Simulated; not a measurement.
# SnGeTe2: from a guess to a relaxed structure

Aim: relax a trial structure of SnGeTe2 and see where it ends.

Computed with an electronic-structure code (DFT PBE, scalar-relativistic, plane waves, PAW, unless a step's input says otherwise).

## (1) The system as given

It takes space group Pm (No. 6, monoclinic). The conventional cell has a = 4.463 Å, b = 4.247 Å, c = 6.161 Å, α = 90.00°, β = 93.94°, γ = 90.00°. Around Sn (site symmetry m) lie 3 Te at 2.85 Å. Ge (site symmetry m) is surrounded by 3 Te at 2.85 Å. Te (site symmetry m) has 2 Sn at 2.85 Å and 1 Ge at 2.85 Å in its first shell of neighbours. Around Te (site symmetry m) lie 2 Ge at 2.85 Å and 1 Sn at 2.85 Å.

Coordinates:

```xyz
4
Lattice="4.4633 0.0000 0.0000 0.0000 4.2465 0.0000 -0.4229 0.0000 6.1461" Properties=species:S:1:pos:R:3 pbc="T T T"
Sn    1.9475    2.1233    3.1209
Ge    4.3906    0.0000    0.0478
Te    0.0576    0.0000    2.8962
Te    2.0778    2.1233    5.9693
```

The start is an ordering of an alloy on its end members' structure types: elements ordered on the sites of the GeTe type, Ge/Sn on Ge (Pm, No. 6).

## (2) A first look at the guess

input.yaml reads:

```yaml
crystal:
  lattice:
    - [4.46326487, 0.0, 0.0]
    - [0.0, 4.24653859, 0.0]
    - [-0.42292881, 0.0, 6.1461333]
  atoms:
    - { symbol: Sn, position: [0.48444641, 0.5, 0.5077768] }
    - { symbol: Ge, position: [0.98444641, 0.0, 0.0077768] }
    - { symbol: Te, position: [0.05755365, 0.0, 0.47122318] }
    - { symbol: Te, position: [0.55755365, 0.5, 0.97122318] }
basis:
  ecutwfc: 420
kpoints:
  mp_grid: { grid: [4, 4, 4] }
hamiltonian:
  xc: pbe
scf:
  occupations: { method: gaussian, width: 0.1 }
  lower_state_search: "off"
output:
  forces: true
  stress: true
  eigenvalues: true
```

On the command line:

```
> dft run input.yaml --threads 1 --pin off --max-ram 2560MiB --backend cpu --events-out ev --progress --plain --runs-dir out
```

Log, cut to the lines that bear on the results:

```text
Warning: RAYON_NUM_THREADS=1 ignored (pool sized by the plan → 1); use --threads N
[...]
Pseudopotentials: kind: paw
Pseudopotential: Sn, paw, valence charge 14, recommended cutoff 420 eV (normal), Sn.paw
Pseudopotential: Ge, paw, valence charge 14, recommended cutoff 420 eV (normal), Ge.paw
Pseudopotential: Te, paw, valence charge 16, recommended cutoff 420 eV (normal), Te.paw
Functional definition: PBE
[...]
Crystal: 4 atoms, lattice volume = 116.490 Å³
Basis set: ecut = 420 eV, 2277 PW (Γ), exchange–correlation on 60×60×90 points (8 copies of the dense FFT grid, shifted against one another)
Bands: 36, of which v1, the nominal top of the filled ones, is band 30 counted from 1 (29 counted from 0)
Symmetry: 2 space group operations
Space group: Pm (ITA 6), of the structure as read, at distance tolerance 4.9e-5 Å
k-points: 30 of 64 (time reversal used)
[...]
SCF iter   1: F=—  HF=-24279.616271 eV  |F-HF|=—  |Δ(HF+E_count)|=         —  Δρ=1.58e-3  dr2=5.33e-3  ethr=1.77e-3  ⟨swp⟩=7.4  Hψ=4626  notcnv=0
[...]
SCF iter   8: F=-24279.613437 eV  HF=-24279.613437 eV  |F-HF|=1.23e-8  |Δ(HF+E_count)|=   6.47e-8  Δρ=4.50e-6  dr2=3.20e-8  ethr=1.67e-10  ⟨swp⟩=7.8  Hψ=5201  notcnv=0
[...]
SCF converged after 8 iterations
Free energy (F): -24279.613437 eV
[...]
E sigma→0 (E₀):  -24279.612303 eV
Entropy (-TS):   -0.002268 eV (-0.567 meV/atom)
Fermi energy:    9.710700 eV
[...]
--- Forces (eV/Å), atoms counted from 1 ---
  atom   1  Sn     0.83998015     0.00000000    -0.57450163
  atom   2  Ge    -0.01800190     0.00000000    -0.10589187
  atom   3  Te    -0.87643505     0.00000000    -0.04958412
  atom   4  Te     0.05444905     0.00000000     0.72998982
[...]
--- Stress (GPa, compression-positive) ---
        3.387375       0.000000       0.511365
        0.000000       4.686567       0.000000
        0.511365       0.000000       4.128199
  P = ⅓ Tr σ = 4.0674 GPa (40.674 kbar)
--- Band table (eV; the first three rows and the last of 30) ---
[...]
```

Run time: 24 s. Hardware: 1 thread of Intel Xeon at 2.50GHz (Skylake/Cascade Lake), shared host; peak memory 0.42 GiB.

From the probe: pressure 4.1 GPa, largest force 1.02 eV/Å, gap on this mesh 0.04 eV. A cheap, loose relaxation comes first.

## (3) Rough relaxation on the coarse mesh

input.yaml: that of step 2 with these lines changed.

```diff
@@ -23 +23,6 @@
   eigenvalues: true
+relax:
+  adjacent_minimum: "off"
+  f_tol: 0.04
+  max_steps: 70
+  cell: { stress_tol: 0.4 }
```

On the command line:

```
> dft run input.yaml --threads 1 --pin off --max-ram 2560MiB --backend cpu --events-out ev --progress --plain --runs-dir out
```

Log:

```text
Warning: RAYON_NUM_THREADS=1 ignored (pool sized by the plan → 1); use --threads N
Engine: dft, x86_64-unknown-linux-gnu
[... 5 set-up lines as earlier in the session ...]
  parameter kappa = 0.804
  parameter beta = 0.06672455060314922
  exchange = pbe_x(kappa = kappa, mu = beta*pi^2/3)
  correlation = pbe_c(beta = beta)
Crystal: 4 atoms, lattice volume = 116.490 Å³
Basis set: ecut = 420 eV, 2277 PW (Γ), exchange–correlation on 60×60×90 points (8 copies of the dense FFT grid, shifted against one another)
Bands: 36, of which v1, the nominal top of the filled ones, is band 30 counted from 1 (29 counted from 0)
[... 2 set-up lines as earlier in the session ...]
k-points: 30 of 64 (time reversal used)
Non-local potential: Sn, projectors of the file, l = 0: 2, l = 1: 2, l = 2: 2, l = 3: 2
Non-local potential: Ge, projectors of the file, l = 0: 2, l = 1: 2, l = 2: 3, l = 3: 1
Non-local potential: Te, projectors of the file, l = 0: 2, l = 1: 2, l = 2: 2, l = 3: 2
PAW form: soft (Blöchl's): semilocal exchange-correlation on the pseudo side does not see the compensation charge
PAW one-centre angular grid: Sn, 590 points (default); XC on 64 Gauss nodes
PAW one-centre angular grid: Ge, 590 points (default); XC on 64 Gauss nodes
PAW one-centre angular grid: Te, 590 points (default); XC on 64 Gauss nodes
Initial density: superposition of atomic densities (neutral atoms: chi_scale 0, normalization atom), corrected by the library's trained network
Initial wavefunctions: pseudopotential atomic-orbital guess
Functional: x = pbe(κ = 0.804, μ = 0.2195149727645171), c = pbe(β = 0.06672455060314922)
SCF iter   1: F=—  HF=-24279.616271 eV  |F-HF|=—  |Δ(HF+E_count)|=         —  Δρ=1.58e-3  dr2=5.33e-3  ethr=1.77e-3  ⟨swp⟩=7.4  Hψ=4626  notcnv=0
preconditioner: auto → Kerker (q_TF=auto, 2.443 Å⁻¹)  [metal: Δε(μ)=0.025 eV  Ē_g=8.319 eV  σ=0.100 eV  W_gap=0.14  n_scr=30 (ndim 8)  ℏωp=15.4 eV  f_vac=0.007  D(μ)=0.45/eV (n_scr^D=0)]
SCF iter   2: F=—  HF=-24279.613706 eV  |F-HF|=—  |Δ(HF+E_count)|=   2.57e-3  Δρ=9.80e-4  dr2=2.24e-3  ethr=8.88e-6  ⟨swp⟩=2.5  Hψ=2191  notcnv=0
SCF iter   3: F=—  HF=-24279.613557 eV  |F-HF|=—  |Δ(HF+E_count)|=   1.49e-4  Δρ=3.78e-4  dr2=2.63e-4  ethr=3.73e-6  ⟨swp⟩=2.0  Hψ=1487  notcnv=0
SCF iter   4: F=—  HF=-24279.613468 eV  |F-HF|=—  |Δ(HF+E_count)|=   8.91e-5  Δρ=1.81e-4  dr2=8.59e-5  ethr=4.38e-7  ⟨swp⟩=2.0  Hψ=1491  notcnv=0
SCF iter   5: F=—  HF=-24279.613439 eV  |F-HF|=—  |Δ(HF+E_count)|=   2.86e-5  Δρ=5.81e-5  dr2=9.15e-6  ethr=1.43e-7  ⟨swp⟩=2.5  Hψ=1673  notcnv=0
SCF iter   6: F=—  HF=-24279.613438 eV  |F-HF|=—  |Δ(HF+E_count)|=   1.17e-6  Δρ=3.87e-5  dr2=2.02e-6  ethr=1.53e-8  ⟨swp⟩=2.0  Hψ=1637  notcnv=0
SCF iter   7: F=—  HF=-24279.613437 eV  |F-HF|=—  |Δ(HF+E_count)|=   1.23e-6  Δρ=1.63e-5  dr2=4.73e-7  ethr=3.36e-9  ⟨swp⟩=2.0  Hψ=1632  notcnv=0
SCF iter   8: F=-24279.613437 eV  HF=-24279.613437 eV  |F-HF|=1.23e-8  |Δ(HF+E_count)|=   6.47e-8  Δρ=4.50e-6  dr2=3.20e-8  ethr=1.67e-10  ⟨swp⟩=7.8  Hψ=5198  notcnv=0
SCF 1 converged in 8 iterations: F = -24279.613437 eV  dr2 = 3.20e-8
relax step   1: F+E_penalty+E_count = -24279.61343677 eV  Δ(F+E_penalty+E_count) = +0.000e0 eV  max|allowed force component| = 8.764e-1 eV/Å  Δτ_max = 0.0000 Å  P = +4.067 GPa  Ω = 116.490 Å³  (8 SCF iters, dr2 threshold 1.00e-7 eV, accepted)
Crystal: 4 atoms, lattice volume = 129.748 Å³
Basis set: ecut = 420 eV, 2547 PW (Γ), exchange–correlation on 60×60×90 points (8 copies of the dense FFT grid, shifted against one another)
Initial density: handed on by an earlier stage of this run
Initial wavefunctions: those handed on with the density
iter 1 solved again at ethr=1.83e-4 eV; its pass at ethr=3.10e-3 eV (dr2=1.10e-1 eV) is discarded
SCF iter   1: F=—  HF=-24279.784424 eV  |F-HF|=—  |Δ(HF+E_count)|=         —  Δρ=7.19e-3  dr2=1.10e-1  ethr=1.83e-4  ⟨swp⟩=1.6  Hψ=6104  notcnv=0
preconditioner: auto → Resta (q_TF=auto, 2.399 Å⁻¹)  ε∞=4.5  [insulator: Δε(μ)=0.311 eV  Ē_g=7.810 eV  σ=0.100 eV  W_gap=0.97  n_scr=30 (ndim 8)  ℏωp=14.6 eV  f_vac=0.029  D(μ)=0.03/eV (n_scr^D=0)  ε∞_Penn≈4.5]
SCF iter   2: F=—  HF=-24279.766149 eV  |F-HF|=—  |Δ(HF+E_count)|=   1.83e-2  Δρ=3.90e-3  dr2=2.72e-2  ethr=1.83e-4  ⟨swp⟩=1.6  Hψ=1123  notcnv=0
SCF iter   3: F=—  HF=-24279.763322 eV  |F-HF|=—  |Δ(HF+E_count)|=   2.83e-3  Δρ=8.44e-4  dr2=1.10e-3  ethr=4.54e-5  ⟨swp⟩=2.0  Hψ=1291  notcnv=0
SCF iter   4: F=—  HF=-24279.763560 eV  |F-HF|=—  |Δ(HF+E_count)|=   2.39e-4  Δρ=3.19e-4  dr2=1.66e-4  ethr=1.84e-6  ⟨swp⟩=2.0  Hψ=1734  notcnv=0
SCF iter   5: F=—  HF=-24279.763549 eV  |F-HF|=—  |Δ(HF+E_count)|=   1.09e-5  Δρ=1.22e-4  dr2=2.65e-5  ethr=2.77e-7  ⟨swp⟩=2.0  Hψ=1671  notcnv=0
SCF iter   6: F=—  HF=-24279.763565 eV  |F-HF|=—  |Δ(HF+E_count)|=   1.52e-5  Δρ=4.41e-5  dr2=2.94e-6  ethr=4.42e-8  ⟨swp⟩=2.0  Hψ=1673  notcnv=0
SCF iter   7: F=-24279.763570 eV  HF=-24279.763570 eV  |F-HF|=2.68e-7  |Δ(HF+E_count)|=   5.62e-6  Δρ=1.00e-5  dr2=1.69e-7  ethr=6.67e-10  ⟨swp⟩=8.3  Hψ=5091  notcnv=0
SCF 2 converged in 7 iterations: F = -24279.763570 eV  dr2 = 1.69e-7
relax step   2: F+E_penalty+E_count = -24279.76357048 eV  Δ(F+E_penalty+E_count) = -1.501e-1 eV  max|allowed force component| = 2.902e-1 eV/Å  Δτ_max = 0.1606 Å  P = -1.539 GPa  Ω = 129.748 Å³  energy of the carried Pulay correction = -2.316e-3 eV  (7 SCF iters, dr2 threshold 4.00e-7 eV, accepted)
Crystal: 4 atoms, lattice volume = 126.820 Å³
Basis set: ecut = 420 eV, 2503 PW (Γ), exchange–correlation on 60×60×90 points (8 copies of the dense FFT grid, shifted against one another)
iter 1 solved again at ethr=1.20e-5 eV; its pass at ethr=3.10e-3 eV (dr2=7.19e-3 eV) is discarded
SCF iter   1: F=—  HF=-24279.816941 eV  |F-HF|=—  |Δ(HF+E_count)|=         —  Δρ=2.11e-3  dr2=7.32e-3  ethr=1.20e-5  ⟨swp⟩=2.0  Hψ=5668  notcnv=0
preconditioner: auto → Resta (q_TF=auto, 2.408 Å⁻¹)  ε∞=4.5  [insulator: Δε(μ)=0.155 eV  Ē_g=7.894 eV  σ=0.100 eV  W_gap=0.73  n_scr=30 (ndim 8)  ℏωp=14.7 eV  f_vac=0.015  D(μ)=0.19/eV (n_scr^D=0)  ε∞_Penn≈4.5]
SCF iter   2: F=—  HF=-24279.815731 eV  |F-HF|=—  |Δ(HF+E_count)|=   1.21e-3  Δρ=1.15e-3  dr2=1.70e-3  ethr=1.20e-5  ⟨swp⟩=1.9  Hψ=1130  notcnv=0
SCF iter   3: F=—  HF=-24279.815606 eV  |F-HF|=—  |Δ(HF+E_count)|=   1.24e-4  Δρ=2.99e-4  dr2=1.18e-4  ethr=2.83e-6  ⟨swp⟩=2.5  Hψ=1523  notcnv=0
SCF iter   4: F=—  HF=-24279.815571 eV  |F-HF|=—  |Δ(HF+E_count)|=   3.52e-5  Δρ=1.03e-4  dr2=1.37e-5  ethr=1.97e-7  ⟨swp⟩=2.0  Hψ=1669  notcnv=0
SCF iter   5: F=—  HF=-24279.815569 eV  |F-HF|=—  |Δ(HF+E_count)|=   2.55e-6  Δρ=3.36e-5  dr2=1.52e-6  ethr=2.29e-8  ⟨swp⟩=2.0  Hψ=1680  notcnv=0
SCF iter   6: F=-24279.815570 eV  HF=-24279.815570 eV  |F-HF|=1.77e-7  |Δ(HF+E_count)|=   1.27e-6  Δρ=1.03e-5  dr2=1.61e-7  ethr=6.67e-10  ⟨swp⟩=7.1  Hψ=4809  notcnv=0
SCF 3 converged in 6 iterations: F = -24279.815570 eV  dr2 = 1.61e-7
relax step   3: F+E_penalty+E_count = -24279.81557016 eV  Δ(F+E_penalty+E_count) = -5.200e-2 eV  max|allowed force component| = 7.282e-2 eV/Å  Δτ_max = 0.0731 Å  P = -0.638 GPa  Ω = 126.820 Å³  energy of the carried Pulay correction = -1.826e-3 eV  (6 SCF iters, dr2 threshold 4.00e-7 eV, accepted)
Crystal: 4 atoms, lattice volume = 124.965 Å³
Basis set: ecut = 420 eV, 2483 PW (Γ), exchange–correlation on 60×60×90 points (8 copies of the dense FFT grid, shifted against one another)
iter 1 solved again at ethr=2.21e-6 eV; its pass at ethr=3.10e-3 eV (dr2=1.33e-3 eV) is discarded
SCF iter   1: F=—  HF=-24279.821259 eV  |F-HF|=—  |Δ(HF+E_count)|=         —  Δρ=6.97e-4  dr2=1.19e-3  ethr=2.21e-6  ⟨swp⟩=2.3  Hψ=5287  notcnv=0
preconditioner: auto → Resta (q_TF=auto, 2.414 Å⁻¹)  ε∞=4.5  [insulator: Δε(μ)=0.149 eV  Ē_g=7.969 eV  σ=0.100 eV  W_gap=0.71  n_scr=30 (ndim 8)  ℏωp=14.9 eV  f_vac=0.014  D(μ)=0.20/eV (n_scr^D=0)  ε∞_Penn≈4.5]
SCF iter   2: F=—  HF=-24279.821029 eV  |F-HF|=—  |Δ(HF+E_count)|=   2.30e-4  Δρ=3.46e-4  dr2=2.37e-4  ethr=1.99e-6  ⟨swp⟩=2.0  Hψ=1163  notcnv=0
SCF iter   3: F=—  HF=-24279.820968 eV  |F-HF|=—  |Δ(HF+E_count)|=   6.08e-5  Δρ=1.06e-4  dr2=1.90e-5  ethr=3.95e-7  ⟨swp⟩=2.2  Hψ=1377  notcnv=0
SCF iter   4: F=—  HF=-24279.820970 eV  |F-HF|=—  |Δ(HF+E_count)|=   1.51e-6  Δρ=4.26e-5  dr2=2.98e-6  ethr=3.17e-8  ⟨swp⟩=2.0  Hψ=1676  notcnv=0
SCF iter   5: F=-24279.820970 eV  HF=-24279.820970 eV  |F-HF|=2.73e-7  |Δ(HF+E_count)|=   1.88e-8  Δρ=1.30e-5  dr2=3.25e-7  ethr=6.67e-10  ⟨swp⟩=4.7  Hψ=5000  notcnv=0
SCF 4 converged in 5 iterations: F = -24279.820970 eV  dr2 = 3.25e-7
relax step   4: F+E_penalty+E_count = -24279.82096991 eV  Δ(F+E_penalty+E_count) = -5.400e-3 eV  max|allowed force component| = 2.259e-2 eV/Å  Δτ_max = 0.0114 Å  P = -0.009 GPa  Ω = 124.965 Å³  energy of the carried Pulay correction = -1.509e-3 eV  (5 SCF iters, dr2 threshold 4.00e-7 eV, accepted)
Basis set: ecut = 420 eV, 2483 PW (Γ), exchange–correlation on 64×60×90 points (8 copies of the dense FFT grid, shifted against one another)
Initial wavefunctions: pseudopotential atomic-orbital guess (no wavefunctions were taken with the density)
iter 1 solved again at ethr=2.47e-7 eV; its pass at ethr=3.10e-3 eV (dr2=1.48e-4 eV) is discarded
SCF iter   1: F=—  HF=-24279.806842 eV  |F-HF|=—  |Δ(HF+E_count)|=         —  Δρ=8.66e-4  dr2=3.02e-5  ethr=2.47e-7  ⟨swp⟩=3.3  Hψ=7375  notcnv=0
preconditioner: auto → Resta (q_TF=auto, 2.414 Å⁻¹)  ε∞=4.5  [insulator: Δε(μ)=0.152 eV  Ē_g=7.974 eV  σ=0.100 eV  W_gap=0.72  n_scr=30 (ndim 8)  ℏωp=14.9 eV  f_vac=0.014  D(μ)=0.20/eV (n_scr^D=0)  ε∞_Penn≈4.5]
SCF iter   2: F=—  HF=-24279.818499 eV  |F-HF|=—  |Δ(HF+E_count)|=   1.17e-2  Δρ=4.36e-4  dr2=5.45e-6  ethr=5.04e-8  ⟨swp⟩=2.0  Hψ=1381  notcnv=0
SCF iter   3: F=—  HF=-24279.822334 eV  |F-HF|=—  |Δ(HF+E_count)|=   3.83e-3  Δρ=6.71e-5  dr2=2.38e-7  ethr=9.09e-9  ⟨swp⟩=2.0  Hψ=1407  notcnv=0
SCF iter   4: F=—  HF=-24279.822423 eV  |F-HF|=—  |Δ(HF+E_count)|=   8.90e-5  Δρ=7.72e-6  dr2=3.11e-8  ethr=3.96e-10  ⟨swp⟩=2.0  Hψ=1322  notcnv=0
SCF iter   5: F=—  HF=-24279.822423 eV  |F-HF|=—  |Δ(HF+E_count)|=   9.47e-7  Δρ=1.54e-6  dr2=6.23e-9  ethr=5.19e-11  ⟨swp⟩=2.0  Hψ=1280  notcnv=0
SCF iter   6: F=-24279.822424 eV  HF=-24279.822424 eV  |F-HF|=5.46e-11  |Δ(HF+E_count)|=   3.03e-9  Δρ=7.36e-7  dr2=1.16e-9  ethr=4.27e-12  ⟨swp⟩=5.8  Hψ=4022  notcnv=0
SCF 5 converged in 6 iterations: F = -24279.822424 eV  dr2 = 1.16e-9
relax step   5: F+E_penalty+E_count = -24279.82242350 eV  Δ(F+E_penalty+E_count) = -1.454e-3 eV  max|allowed force component| = 2.257e-2 eV/Å  Δτ_max = 0.0000 Å  P = -0.011 GPa  Ω = 124.965 Å³  stress off target by 6.52e-2 GPa  SCF on the basis re-selected at this cell (its energy is not comparable with the rows above)  (6 SCF iters)
basis re-selected at this cell: Δ(F+E_penalty+E_count) = -1.454e-3 eV, ΔP = -0.002 GPa vs the last step (what re-selecting the basis moved, of the pressure what is left beyond the Pulay correction that the steps carried, after the strain that the cell walked since its last selection, with what the two solves' SCF thresholds leave and, on support functions, any second-order correction that the steps lacked; it is no measure of the basis error at this ecutwfc). The dense FFT grid was sized anew with the basis: this SCF ran on 32×30×45 points, the steps before it on 30×30×45, so part of this shift can come from that change (see relax.cell in the input reference). This SCF's stress stands 6.52e-2 GPa from its target on what of the cell is left free (relax.cell.stress_tol is 4.00e-1 GPa) and its largest allowed force component is 2.26e-2 eV/Å (relax.f_tol is 4.00e-2 eV/Å): within both
SCF converged after 6 iterations
Free energy (F): -24279.822424 eV
Harris-Foulkes:  -24279.822424 eV  (|F-HF|=5.46e-11)
Internal energy: -24279.821422 eV  (E = F + TS)
E sigma→0 (E₀):  -24279.821923 eV
Entropy (-TS):   -0.001002 eV (-0.250 meV/atom)
Fermi energy:    8.603146 eV
--- Per-component energies (eV) ---
  E_band       = -799.639964
  E_kinetic    = 653.877350
  E_local      = -5973.436812  (includes V_loc(G=0)·N_el)
  E_nonlocal   = -239.681102
  E_hartree    = 3270.473720
  E_xc         = -706.113379
  E_vxc        = -367.477809  (∫ρ·V_xc dr)
  E_paw        = -15472.757550  (= ΣΔE_a)
  E_vpaw       = -1413.869976  (= ΣTr[D̂ρ^β])
  E_aug_tail   = -0.000033  (compensation charges beyond the density's cutoff)
  E_ewald      = -5812.183616
  E_smearing   = -0.001002  (= −TS)
  E_closure    = -0.000000  (closes the sum)
  Σ components = -24279.822424   (vs F -24279.822424, Δ=0.00e0)
--- Forces (eV/Å), atoms counted from 1 ---
  atom   1  Sn    -0.01526471     0.00000000    -0.01010597
  atom   2  Ge     0.00465318     0.00000000     0.01116242
  atom   3  Te     0.00690536     0.00000000    -0.02257179
  atom   4  Te     0.00370785     0.00000000     0.02151489
  max |Σ_I F_I| component: 1.69e-6 eV/Å
--- Stress (GPa, compression-positive) ---
        0.020379       0.000000      -0.022029
        0.000000       0.005709       0.000000
       -0.022029       0.000000      -0.059526
  P = ⅓ Tr σ = -0.0111 GPa (-0.111 kbar)
--- Band table (eV; the first three rows and the last of 30) ---
  k-point 0: bands = ["-28.4067", "-28.4065", "-28.4048", "-28.4039", "-28.3996", "-28.3930", "-28.3929", "-28.3918", "-28.3771", "-28.3742", "-16.4432", "-16.4405", "-16.4322", "-16.4302", "-16.4260", "-13.1901", "-13.1765", "-13.1737", "-13.1714", "-13.1666", "-4.1003", "-2.5440", "1.3332", "3.4948", "3.7273", "5.1417", "5.1507", "6.6764", "6.6826", "6.7367", "10.3688", "11.2535", "11.6022", "11.7031", "13.4149", "13.5365"]
  k-point 1: bands = ["-28.4067", "-28.4065", "-28.4047", "-28.4038", "-28.3996", "-28.3929", "-28.3929", "-28.3919", "-28.3771", "-28.3742", "-16.4432", "-16.4405", "-16.4322", "-16.4302", "-16.4260", "-13.1899", "-13.1765", "-13.1737", "-13.1715", "-13.1667", "-3.9368", "-2.8349", "1.3830", "2.9919", "4.4126", "5.3102", "5.4007", "6.3754", "6.3962", "7.6287", "9.9998", "10.5107", "11.6326", "11.7863", "13.0609", "13.0773"]
  k-point 2: bands = ["-28.4066", "-28.4065", "-28.4047", "-28.4038", "-28.3996", "-28.3929", "-28.3929", "-28.3919", "-28.3771", "-28.3742", "-16.4432", "-16.4405", "-16.4322", "-16.4302", "-16.4260", "-13.1897", "-13.1765", "-13.1737", "-13.1716", "-13.1667", "-3.6024", "-3.2883", "1.5616", "2.4364", "5.4136", "5.6156", "5.6563", "5.9463", "6.6730", "7.0824", "10.3212", "10.6491", "11.0050", "11.6330", "12.1245", "12.6085"]
  k-point 29: bands = ["-28.4070", "-28.4061", "-28.4041", "-28.4026", "-28.4000", "-28.3931", "-28.3923", "-28.3920", "-28.3765", "-28.3741", "-16.4423", "-16.4415", "-16.4314", "-16.4314", "-16.4251", "-13.1917", "-13.1807", "-13.1741", "-13.1682", "-13.1614", "-2.4739", "-2.4312", "0.3603", "1.3776", "3.8876", "3.9031", "4.3261", "4.3363", "7.4484", "7.9651", "9.6020", "9.7099", "13.1851", "13.2002", "13.2673", "13.3978"]
--- Relaxed structure (4 steps of the walk, 4 accepted, 1 SCFs on fresh bases) ---
  F+E_penalty+E_count = -24279.82242350 eV   max|allowed force component| = 2.257e-2 eV/Å   (the final SCF, on the basis selected at the relaxed cell)
  cell:  # Å, volume = 124.9651 Å³
    - [4.528536736443421, 0.0, 0.07740405161893976]
    - [0.0, 4.37870879488082, 0.0]
    - [-0.3225246709983437, 0.0, 6.296577812575131]
  atoms:
    - { symbol: Sn, position: [0.5069892826143338, 0.5, 0.49561065758618617] }
    - { symbol: Ge, position: [0.9728286904084832, 0.0, 0.012180108622630331] }
    - { symbol: Te, position: [0.03982623345296015, 0.0, 0.4659689671199994] }
    - { symbol: Te, position: [0.5643559135242227, 0.5, 0.9842402266711837] }
```

Wall time 2.1 min (1 thread of Intel Xeon at 2.50GHz (Skylake/Cascade Lake), shared host); peak memory 0.46 GiB.

Relaxation path:

| step | E - E(step 1) (eV/cell) | largest force component (eV/Å) | pressure (GPa) | volume (Å³) |
| --- | --- | --- | --- | --- |
| 1 | 0.0000 | 0.8764 | 4.07 | 116.49 |
| 2 | -0.1501 | 0.2902 | -1.54 | 129.75 |
| 3 | -0.2021 | 0.0728 | -0.64 | 126.82 |
| 4 | -0.2075 | 0.0226 | -0.01 | 124.97 |
| 5 | -0.2090 | 0.0226 | -0.01 | 124.97 |

Step 1 is the start. Step 5 repeats the geometry before it on a plane-wave basis chosen anew for that cell, so its energy need not be comparable with the rows above.

|  | before | after | change |
| --- | --- | --- | --- |
| a (Å) | 4.463 | 4.529 | +1.5 % |
| b (Å) | 4.247 | 4.379 | +3.1 % |
| c (Å) | 6.161 | 6.305 | +2.3 % |
| β (°) | 93.94 | 91.95 | -2.1 % |
| volume (Å³/atom) | 29.12 | 31.24 | +7.3 % |
| shortest distance (Å) | 2.851 | 2.867 | +0.5 % |
| space group (0.01 Å) | Pm | Pm | same |

The run keeps the 2 symmetry operations of the start, so it could not have lowered the symmetry.

(Part 1 of 2 ends here.)
